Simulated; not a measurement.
**MoO2Br2 (MoBr2O2): a few steps of dynamics**

What does MoO2Br2 (MoBr2O2) do in its first 15 fs with a Nosé-Hoover thermostat, with the temperature set to 1500 K?

Method: BLYP/def2-SVP; program: unnamed code, Gaussian basis.

1 further run of the same task is left out (set aside as unsound or not needed). Runs told in other sessions of the task aren't counted.

## 1. The geometry

The geometry comes from an earlier relaxation with B3LYP-D4/def2-SVP; it is a stationary point. Mo takes the def2 core potential; no spin-orbit term is included.

5 atoms, charge 0, spin multiplicity 1.

Atoms are counted from 1 here; the program's logs count them from 0.

Bond lengths: Mo1–O2 1.674 Å, Mo1–O3 1.674 Å, Mo1–Br4 2.417 Å, Mo1–Br5 2.417 Å. Angles: O2–Mo1–O3 107.1°, O2–Mo1–Br4 109.5°, O2–Mo1–Br5 109.5°, O3–Mo1–Br4 109.5°, O3–Mo1–Br5 109.5°, Br4–Mo1–Br5 111.8°.

## 2. The run

in.yaml

```yaml
crystal:
  periodic: [false, false, false]
  atoms:
    - {symbol: Mo, position_ang: [0.117717, -0.000278, 0.082589]}
    - {symbol: O, position_ang: [0.159264, -0.014549, 1.756014]}
    - {symbol: O, position_ang: [1.705418, 0.009846, -0.447863]}
    - {symbol: Br, position_ang: [-0.998249, 2.003917, -0.678259]}
    - {symbol: Br, position_ang: [-0.984160, -1.998926, -0.712481]}
basis:
  gaussian: {orbitals: def2-SVP}
magnetization: {spin_polarized: true, initial_magnetization: 0}
hamiltonian: {xc: {name: BLYP}}
md: {timestep: 1 fs, n_steps: 15, ensemble: nvt_nose_hoover, temperature: 1500, initial_velocities: maxwell_boltzmann, seed: 474}
scf: {omitted_lower_state_checks: [starts]}
```

Run with:

```bash
> dft run in.yaml --threads 4 --pin off --events-out ev --progress --plain --max-ram 3916MiB
```

The program printed, cut to the lines that bear on the results:

```text
Functional definition: BLYP
  name "BLYP"
  cite "Becke, Phys. Rev. A 38, 3098 (1988) doi:10.1103/PhysRevA.38.3098"
  cite "Lee, Yang & Parr, Phys. Rev. B 37, 785 (1988) doi:10.1103/PhysRevB.37.785"
[...]
1279 factors; their error is unknown
[...]
mean field -146028.69266865 eV, -5366.4554737698 hartree, gradient 2.9e-5 eV, S^2 0.000000; 0 other end points of the search recorded, 0 dependent functions left out
[...]
reference -146028.69305739 eV, -5366.4554880560 hartree; 50, 50 occupied and 73, 73 virtual orbitals, 1279 factors
md step     0: t =     0.00 fs  T =  1500.0 K  F+E_penalty+E_count = -146028.69266865 eV  E_kin = 0.581670 eV  conserved = -146028.11099865 eV  (35 SCF iters)
[...]
md step     4: t =     4.00 fs  T =  1015.8 K  F+E_penalty+E_count = -146028.50303742 eV  E_kin = 0.393917 eV  conserved = -146028.10918436 eV  (36 SCF iters)
[...]
md step     8: t =     8.00 fs  T =   914.2 K  F+E_penalty+E_count = -146028.46301971 eV  E_kin = 0.354499 eV  conserved = -146028.10896099 eV  (38 SCF iters)
[...]
md step    12: t =    12.00 fs  T =  1296.5 K  F+E_penalty+E_count = -146028.61222805 eV  E_kin = 0.502748 eV  conserved = -146028.11090448 eV  (37 SCF iters)
[...]
md step    14: t =    14.00 fs  T =  1307.7 K  F+E_penalty+E_count = -146028.61580632 eV  E_kin = 0.507103 eV  conserved = -146028.11081381 eV  (37 SCF iters)
[...]
md step    15: t =    15.00 fs  T =  1246.9 K  F+E_penalty+E_count = -146028.59162722 eV  E_kin = 0.483541 eV  conserved = -146028.11055018 eV  (17 SCF iters)
Total energy: -146028.59201835 eV, -5366.4517749397 hartree
Atom 0 at     0.150902     0.046425     0.098447 Å, force     1.377100    -1.870836     0.645198 eV/Å
Atom 1 at     0.150921     0.006697     1.821089 Å, force     0.085745     0.112968    -1.085812 eV/Å
Atom 2 at     1.793419     0.096298    -0.453160 Å, force    -1.377507    -0.067233     0.523215 eV/Å
Atom 3 at    -0.997736     1.938512    -0.679270 Å, force    -0.592521     1.123665    -0.372499 eV/Å
Atom 4 at    -1.040472    -2.011168    -0.742482 Å, force     0.507184     0.701437     0.289898 eV/Å
Dipole moment:    -0.304291     0.135081    -0.209899 e Å
Checks for a lower state left out: starts
```

Wall time 33 s (4 threads of AMD EPYC 7B13, shared host).

## 3. The trajectory

Step by step, with energies from the first frame:

```tsv
time (fs)	T (K)	potential (meV)	conserved (meV)	Mo1–O2 (Å)
0.0	1500	0.0	0.00	1.674
1.0	1415	33.1	0.20	1.656
2.0	1293	80.9	0.62	1.639
3.0	1152	136.2	1.19	1.625
4.0	1016	189.6	1.81	1.614
5.0	910	231.4	2.31	1.607
6.0	853	253.5	2.55	1.604
7.0	856	252.4	2.45	1.605
8.0	914	229.6	2.04	1.610
9.0	1011	191.7	1.45	1.619
10.0	1123	148.0	0.84	1.632
11.0	1225	108.2	0.36	1.648
12.0	1296	80.4	0.09	1.665
13.0	1325	69.5	0.05	1.684
14.0	1308	76.9	0.18	1.704
15.0	1247	101.0	0.45	1.723
```

Positions (Å) and forces (eV/Å) at 15.0 fs:

```xyz
5

Mo    0.151    0.046    0.098    1.377   -1.871    0.645
O     0.151    0.007    1.821    0.086    0.113   -1.086
O     1.793    0.096   -0.453   -1.378   -0.067    0.523
Br   -0.998    1.939   -0.679   -0.593    1.124   -0.372
Br   -1.040   -2.011   -0.742    0.507    0.701    0.290
```

## 4. Outcome

| quantity | value |
| --- | --- |
| length | 15 steps of 1.0 fs |
| temperature, first and last frame | 1500, 1247 K |
| temperature, second half | mean 1181 K, from 914 to 1325 K |
| swing of the potential | 254 meV |
| largest change of the conserved energy | 2.55 meV |
| range of Mo1–O2 | 1.604 to 1.723 Å |

The temperature starts at 1500 K and ranges from 853 to 1500 K; in so small a system it swings widely. The conserved energy moves by 2.55 meV, 1.0 % of the potential's swing, so the step is short enough for this stretch. Mo1–O2 swings most, by 0.12 Å; no bond breaks. A run of 15 fs gives no averages.
